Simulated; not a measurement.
# WSe2: response to strain

Aim: deform WSe2 (zz strain of -3 %) and compute stress, forces and field gradients with LAPW, PAW and all-electron datasets made for the crystal.

Computed with an electronic-structure code (DFT PBEsol, scalar-relativistic, unless a step's input says otherwise).

## 1. The system as given

It takes space group P6_3/mmc (No. 194, hexagonal). Conventional cell: a = 3.290 Å, b = 3.290 Å, c = 12.970 Å, α = 90.00°, β = 90.00°, γ = 120.00°. W (site symmetry -6m2) is surrounded by 6 Se at 2.53 Å. Se (site symmetry 3m) is surrounded by 3 W at 2.53 Å.

Coordinates:

```cif
data_structure
_symmetry_space_group_name_H-M 'P 1'
_symmetry_Int_Tables_number 1
_cell_length_a 3.2900
_cell_length_b 3.2900
_cell_length_c 12.9700
_cell_angle_alpha 90.000
_cell_angle_beta 90.000
_cell_angle_gamma 120.000
_cell_volume 121.58
loop_
_atom_site_label
_atom_site_type_symbol
_atom_site_fract_x
_atom_site_fract_y
_atom_site_fract_z
_atom_site_occupancy
W1 W 0.33333 0.66667 0.25000 1
W2 W 0.66667 0.33333 0.75000 1
Se1 Se 0.33333 0.66667 0.62100 1
Se2 Se 0.66667 0.33333 0.12100 1
Se3 Se 0.33333 0.66667 0.87900 1
Se4 Se 0.66667 0.33333 0.37900 1
```

Atoms are numbered in the order of the input: W1, W2, Se3, Se4, Se5, Se6.

## 2. After the deformation

Space group P6_3/mmc before, P6_3/mmc after.

## 3. All-electron LAPW

File input.yaml:

```yaml
crystal:
  lattice:
    - [3.2899984505, 0.0, 0.0]
    - [-1.6449992252, 2.8492222365, 0.0]
    - [0.0, 0.0, 12.5809]
  atoms:
    - { symbol: W, position: [0.3333333333, 0.6666666667, 0.25] }
    - { symbol: W, position: [0.6666666667, 0.3333333333, 0.75] }
    - { symbol: Se, position: [0.3333333333, 0.6666666667, 0.621] }
    - { symbol: Se, position: [0.6666666667, 0.3333333333, 0.121] }
    - { symbol: Se, position: [0.3333333333, 0.6666666667, 0.879] }
    - { symbol: Se, position: [0.6666666667, 0.3333333333, 0.379] }
kpoints:
  mp_grid: { grid: [11, 11, 3] }
  band_path:
    path:
      - [0.0, 0.0, 0.0]
      - [0.5, 0.0, 0.0]
      - [0.3333333333, 0.3333333333, 0.0]
      - [0.0, 0.0, 0.0]
      - [0.0, 0.0, 0.5]
      - [0.5, 0.0, 0.5]
      - [0.3333333333, 0.3333333333, 0.5]
      - [0.0, 0.0, 0.5]
      - [0.5, 0.0, 0.5]
    npoints: 5
scf:
  occupations: { method: fermi_dirac, width: 0.08 }
hamiltonian:
  xc: pbesol
  pseudopotentials: { kind: all_electron, lapw: { basis_error: 0.0005 } }
output:
  forces: true
  stress: true
  eigenvalues: true
```

Run with:

```console
$ dft run input.yaml --threads 2 --pin off --max-ram 8192MiB --backend cpu --events-out ev --progress --plain --runs-dir out
```

Standard output, shortened:

```text
LAPW: plane waves up to 9.583 Å⁻¹, error target 5.0e-4 eV per atom; small_component_spin mean_spin; Se in spheres of 1.191 Å, 24 of its electrons in bands, Dirac shells []; W in spheres of 1.307 Å, 44 of its electrons in bands, Dirac shells []
[...]
Pseudopotentials: kind: all_electron
Pseudopotential: W, LAPW, valence charge 44, Koelling and Harmon's equation, gaussian nucleus
Pseudopotential: Se, LAPW, valence charge 24, Koelling and Harmon's equation, gaussian nucleus
Functional definition: PBEsol
[...]
Crystal: 6 atoms, lattice volume = 117.933 Å³
Basis set: ecut = 349.88244611743613 eV, 1695 PW (Γ), exchange–correlation at level 2
Bands: 111, of which v1, the nominal top of the filled ones, is band 92 counted from 1 (91 counted from 0)
Symmetry: 24 space group operations
Space group: P63/mmc (ITA 194), of the structure as read, at distance tolerance 4.9e-5 Å
k-points: 32 of 363
[...]
SCF iter   1: F=—  HF=-1142475.259401 eV  |F-HF|=—  |Δ(HF+E_count)|=         —  Δρ=2.81e-2  dr2=1.68e0  ethr=9.12e-4  ⟨swp⟩=2.0  Hψ=21827  notcnv=0
[...]
the basis was enlarged: its passes take 969.8 KiB over the memory plan, 2 of 2 planned eigensolver slots
[...]
SCF iter  10: F=-1142474.689183 eV  HF=-1142474.689182 eV  |F-HF|=4.17e-8  |Δ(HF+E_count)|=   3.56e-8  Δρ=4.32e-6  dr2=2.44e-8  ethr=1.99e-10  ⟨swp⟩=3.0  Hψ=10643  notcnv=0
[...]
NSCF: frozen V_eff on 41 k-points
SCF converged after 10 iterations
Free energy (F): -1142474.689183 eV
[...]
E sigma→0 (E₀):  -1142474.689086 eV
Entropy (-TS):   -0.000194 eV (-0.032 meV/atom)
Fermi energy:    16.172405 eV
[...]
--- Forces (eV/Å), atoms counted from 1 ---
  atom   1  W      0.00000000     0.00000000     0.00000000
  atom   2  W     -0.00000000    -0.00000000    -0.00000000
  atom   3  Se     0.00000000     0.00000000    -0.75974836
  atom   4  Se    -0.00000000    -0.00000000    -0.75974836
  atom   5  Se     0.00000000     0.00000000     0.75974836
  atom   6  Se    -0.00000000    -0.00000000     0.75974836
[...]
--- Stress (GPa, compression-positive) ---
        1.633109       0.000000       0.000000
        0.000000       1.633109      -0.000000
        0.000000      -0.000000       8.346525
  P = ⅓ Tr σ = 3.8709 GPa (38.709 kbar)
--- Band table (eV; the first three rows and the last of 32) ---
[...]
```

It took 86 s on 2 threads of Intel Xeon Platinum 8488C (Sapphire Rapids), shared host; peak memory 1.2 GiB.

In short: pressure 3.87 GPa; gap 0.80 eV; largest force 0.760 eV/Å.

## 4. PAW with frozen cores

Edit input.yaml of step 3 so:

```diff
@@ -14,14 +14,2 @@
   mp_grid: { grid: [11, 11, 3] }
-  band_path:
-    path:
-      - [0.0, 0.0, 0.0]
-      - [0.5, 0.0, 0.0]
-      - [0.3333333333, 0.3333333333, 0.0]
-      - [0.0, 0.0, 0.0]
-      - [0.0, 0.0, 0.5]
-      - [0.5, 0.0, 0.5]
-      - [0.3333333333, 0.3333333333, 0.5]
-      - [0.0, 0.0, 0.5]
-      - [0.5, 0.0, 0.5]
-    npoints: 5
 scf:
@@ -30,3 +18,3 @@
   xc: pbesol
-  pseudopotentials: { kind: all_electron, lapw: { basis_error: 0.0005 } }
+  pseudopotentials: { kind: paw }
 output:
@@ -35 +23,2 @@
   eigenvalues: true
+  efg: { contact_densities: true }
```

Run with:

```console
$ dft run input.yaml --threads 2 --pin off --max-ram 8192MiB --backend cpu --events-out ev --progress --plain --runs-dir out
```

Standard output:

```text
W: output.efg is read without spin–orbit coupling, which moves field gradients at and beside such atoms by some per cent and up to a factor of two; PAW files take it under magnetization.noncollinear and magnetization.spin_orbit
Engine: dft
Pseudopotentials: kind: paw
Pseudopotential: W, paw, valence charge 14, recommended cutoff 420 eV (normal)
Pseudopotential: Se, paw, valence charge 16, recommended cutoff 420 eV (normal)
[... 1 set-up line as earlier in the session ...]
  exchange = pbesol_x
  correlation = pbesol_c
Crystal: 6 atoms, lattice volume = 117.933 Å³
Basis set: ecut = 420 eV, 2347 PW (Γ), exchange–correlation on 48×48×180 points (8 copies of the dense FFT grid, shifted against one another)
Bands: 56, of which v1, the nominal top of the filled ones, is band 46 counted from 1 (45 counted from 0)
[... 2 set-up lines as earlier in the session ...]
k-points: 32 of 363
Non-local potential: W, projectors of the file, l = 0: 3, l = 1: 2, l = 2: 2, l = 3: 1
Non-local potential: Se, projectors of the file, l = 0: 2, l = 1: 2, l = 2: 3, l = 3: 1
PAW form: soft (Blöchl's): semilocal exchange-correlation on the pseudo side does not see the compensation charge
PAW frozen core: W, regenerated for the run's functional, and the local potential with it (the file was generated under x = pbe(κ = 0.804, μ = 0.2195149727645171), c = pbe(β = 0.06672455060314922))
PAW frozen core: Se, regenerated for the run's functional, and the local potential with it (the file was generated under x = pbe(κ = 0.804, μ = 0.2195149727645171), c = pbe(β = 0.06672455060314922))
PAW one-centre angular grid: W, 590 points (default); XC on 64 Gauss nodes
PAW one-centre angular grid: Se, 590 points (default); XC on 64 Gauss nodes
Initial density: superposition of atomic densities (neutral atoms: chi_scale 0, normalization atom), corrected by the library's trained network
Initial wavefunctions: pseudopotential atomic-orbital guess
Functional: x = pbesol(κ = 0.804, μ = 0.12345679012345678), c = pbesol(β = 0.046)
SCF iter   1: F=—  HF=-42213.431244 eV  |F-HF|=—  |Δ(HF+E_count)|=         —  Δρ=4.85e-3  dr2=1.27e-2  ethr=1.77e-3  ⟨swp⟩=6.1  Hψ=6353  notcnv=0
preconditioner: auto → Resta (q_TF=auto, 2.618 Å⁻¹)  ε∞=6.0  [insulator: Δε(μ)=0.803 eV  Ē_g=9.177 eV  σ=0.080 eV  W_gap=0.98  n_scr=40 (ndim 8)  ℏωp=20.5 eV  f_vac=0.040  D(μ)=0.00/eV (n_scr^D=0)  ε∞_Penn≈6.0]
SCF iter   2: F=—  HF=-42213.434682 eV  |F-HF|=—  |Δ(HF+E_count)|=   3.44e-3  Δρ=2.70e-3  dr2=3.47e-3  ethr=1.39e-5  ⟨swp⟩=3.0  Hψ=3637  notcnv=0
SCF iter   3: F=—  HF=-42213.436672 eV  |F-HF|=—  |Δ(HF+E_count)|=   1.99e-3  Δρ=1.11e-3  dr2=7.90e-4  ethr=3.77e-6  ⟨swp⟩=2.0  Hψ=1993  notcnv=0
SCF iter   4: F=—  HF=-42213.437057 eV  |F-HF|=—  |Δ(HF+E_count)|=   3.85e-4  Δρ=1.40e-4  dr2=5.70e-5  ethr=8.59e-7  ⟨swp⟩=2.0  Hψ=2322  notcnv=0
SCF iter   5: F=—  HF=-42213.437064 eV  |F-HF|=—  |Δ(HF+E_count)|=   7.54e-6  Δρ=7.77e-5  dr2=9.03e-6  ethr=6.19e-8  ⟨swp⟩=2.0  Hψ=2175  notcnv=0
SCF iter   6: F=—  HF=-42213.437071 eV  |F-HF|=—  |Δ(HF+E_count)|=   6.36e-6  Δρ=1.49e-5  dr2=2.66e-7  ethr=9.81e-9  ⟨swp⟩=2.3  Hψ=2596  notcnv=0
SCF iter   7: F=-42213.437071 eV  HF=-42213.437071 eV  |F-HF|=1.71e-8  |Δ(HF+E_count)|=   2.43e-7  Δρ=3.95e-6  dr2=2.41e-8  ethr=1.09e-10  ⟨swp⟩=7.9  Hψ=6954  notcnv=0
SCF 1 converged in 7 iterations: F = -42213.437071 eV  dr2 = 2.41e-8
SCF converged after 7 iterations
Free energy (F): -42213.437071 eV
Harris-Foulkes:  -42213.437071 eV  (|F-HF|=1.71e-8)
Internal energy: -42213.436874 eV  (E = F + TS)
E sigma→0 (E₀):  -42213.436972 eV
Entropy (-TS):   -0.000197 eV (-0.033 meV/atom)
Fermi energy:    13.922944 eV
--- Per-component energies (eV) ---
  E_band       = -1650.865846
  E_kinetic    = 1384.429317
  E_local      = -11232.918926  (includes V_loc(G=0)·N_el)
  E_nonlocal   = -2361.899267
  E_hartree    = 5409.857474
  E_xc         = -948.049033
  E_vxc        = -875.298886  (∫ρ·V_xc dr)
  E_paw        = -24344.626189  (= ΣΔE_a)
  E_vpaw       = 615.111155  (= ΣTr[D̂ρ^β])
  E_aug_tail   = -0.002488  (compensation charges beyond the density's cutoff)
  E_ewald      = -10124.705149
  E_core_change = 4.477386  (= ΣΔE_core)
  E_smearing   = -0.000197  (= −TS)
  E_closure    = 0.000000  (closes the sum)
  Σ components = -42213.437071   (vs F -42213.437071, Δ=0.00e0)
--- Forces (eV/Å), atoms counted from 1 ---
  atom   1  W      0.00000000     0.00000000    -0.00000000
  atom   2  W     -0.00000000    -0.00000000     0.00000000
  atom   3  Se    -0.00000000     0.00000000    -0.75714831
  atom   4  Se    -0.00000000    -0.00000000    -0.75714831
  atom   5  Se     0.00000000     0.00000000     0.75714831
  atom   6  Se     0.00000000    -0.00000000     0.75714831
  max |Σ_I F_I| component: 2.22e-16 eV/Å
--- Stress (GPa, compression-positive) ---
        1.592674       0.000000       0.000000
        0.000000       1.592674      -0.000000
        0.000000      -0.000000       8.322605
  P = ⅓ Tr σ = 3.8360 GPa (38.360 kbar)
--- PAW observables at the nuclei: V_zz in 10²¹ V/m², potentials from the cell's mean, atoms counted from 1 ---
  atom   1  W  V_zz =   -20.088939   η = 0.0000   by run symmetry: allowed
            electrostatic potential = -14807.829057 V   contact ρ = 8810849.891359 e/Å³
  atom   2  W  V_zz =   -20.088939   η = 0.0000   by run symmetry: allowed
            electrostatic potential = -14807.829057 V   contact ρ = 8810849.891359 e/Å³
  atom   3  Se V_zz =    -9.370998   η = 0.0000   by run symmetry: allowed
            electrostatic potential = -4716.107005 V   contact ρ = 262401.606848 e/Å³
  atom   4  Se V_zz =    -9.370998   η = 0.0000   by run symmetry: allowed
            electrostatic potential = -4716.107005 V   contact ρ = 262401.606848 e/Å³
  atom   5  Se V_zz =    -9.370998   η = 0.0000   by run symmetry: allowed
            electrostatic potential = -4716.107005 V   contact ρ = 262401.606848 e/Å³
  atom   6  Se V_zz =    -9.370998   η = 0.0000   by run symmetry: allowed
            electrostatic potential = -4716.107005 V   contact ρ = 262401.606848 e/Å³
--- Band table (eV; the first three rows and the last of 32) ---
  k-point 0: bands = ["-60.8224", "-60.8224", "-34.5313", "-34.5313", "-34.5312", "-34.5312", "-34.5304", "-34.5304", "-34.5304", "-34.5304", "-34.4994", "-34.4994", "-34.4990", "-34.4990", "-34.4978", "-34.4978", "-34.4974", "-34.4974", "-34.4859", "-34.4855", "-34.4827", "-34.4823", "-25.1259", "-25.1259", "-25.0059", "-25.0059", "-25.0059", "-25.0059", "-2.1412", "-1.8526", "-0.8101", "-0.3003", "6.0237", "7.3040", "9.7426", "10.3978", "10.3978", "10.4186", "10.4186", "11.5915", "11.5915", "11.6601", "11.6601", "12.3625", "12.6375", "13.5800", "16.0158", "16.0158", "16.0659", "16.0659", "16.1969", "16.1969", "16.4644", "16.4644", "17.8357", "18.3954"]
  k-point 1: bands = ["-60.8224", "-60.8224", "-34.5313", "-34.5313", "-34.5312", "-34.5312", "-34.5304", "-34.5304", "-34.5304", "-34.5304", "-34.4993", "-34.4993", "-34.4991", "-34.4991", "-34.4976", "-34.4976", "-34.4974", "-34.4974", "-34.4858", "-34.4856", "-34.4826", "-34.4824", "-25.1259", "-25.1259", "-25.0059", "-25.0059", "-25.0059", "-25.0059", "-2.0836", "-1.9437", "-0.6669", "-0.4165", "6.2739", "6.8817", "10.3373", "10.4028", "10.4028", "10.4132", "10.4132", "11.4503", "11.6087", "11.6087", "11.6430", "11.6430", "13.1925", "13.4996", "16.0175", "16.0175", "16.0355", "16.0355", "16.2808", "16.2808", "16.4076", "16.4076", "18.0006", "18.2790"]
  k-point 2: bands = ["-60.8215", "-60.8215", "-34.5312", "-34.5311", "-34.5309", "-34.5308", "-34.5305", "-34.5305", "-34.5301", "-34.5300", "-34.4995", "-34.4995", "-34.4991", "-34.4991", "-34.4980", "-34.4978", "-34.4976", "-34.4974", "-34.4857", "-34.4854", "-34.4825", "-34.4822", "-25.1217", "-25.1216", "-25.0257", "-25.0257", "-25.0104", "-25.0104", "-2.0133", "-1.7256", "-0.7436", "-0.2496", "6.1828", "7.4601", "9.5843", "10.0228", "10.0602", "10.5172", "10.5482", "11.1241", "11.3756", "11.4531", "11.6416", "12.3796", "12.7382", "13.3135", "15.7871", "15.8503", "15.8613", "16.0051", "16.0652", "16.2144", "16.3110", "16.3314", "18.5771", "19.0085"]
  k-point 31: bands = ["-60.8105", "-60.8105", "-34.5298", "-34.5298", "-34.5284", "-34.5284", "-34.5275", "-34.5275", "-34.5274", "-34.5274", "-34.5015", "-34.5012", "-34.5000", "-34.4999", "-34.4989", "-34.4988", "-34.4988", "-34.4986", "-34.4835", "-34.4835", "-34.4800", "-34.4799", "-25.2025", "-25.2025", "-25.1452", "-25.1452", "-25.0664", "-25.0664", "0.3000", "0.3231", "0.4878", "0.5103", "7.3302", "7.3598", "7.4354", "7.5050", "8.6172", "8.6455", "8.9686", "9.0740", "9.7859", "9.8941", "10.7433", "10.8943", "12.7857", "12.9283", "14.6570", "14.6595", "15.6609", "16.2821", "16.4846", "16.6244", "17.7522", "18.0129", "19.1535", "19.5042"]
```

It took 5 s on 2 threads of Intel Xeon Platinum 8488C (Sapphire Rapids), shared host; peak memory 0.59 GiB.

In short: pressure 3.84 GPa; gap on the k mesh 0.80 eV (an odd mesh misses the zone boundary); largest force 0.757 eV/Å; Vzz W1 -20.09 (η = 0.00), Se3 -9.37 (η = 0.00) (10²¹ V/m²).

[end of part 1 of 2]
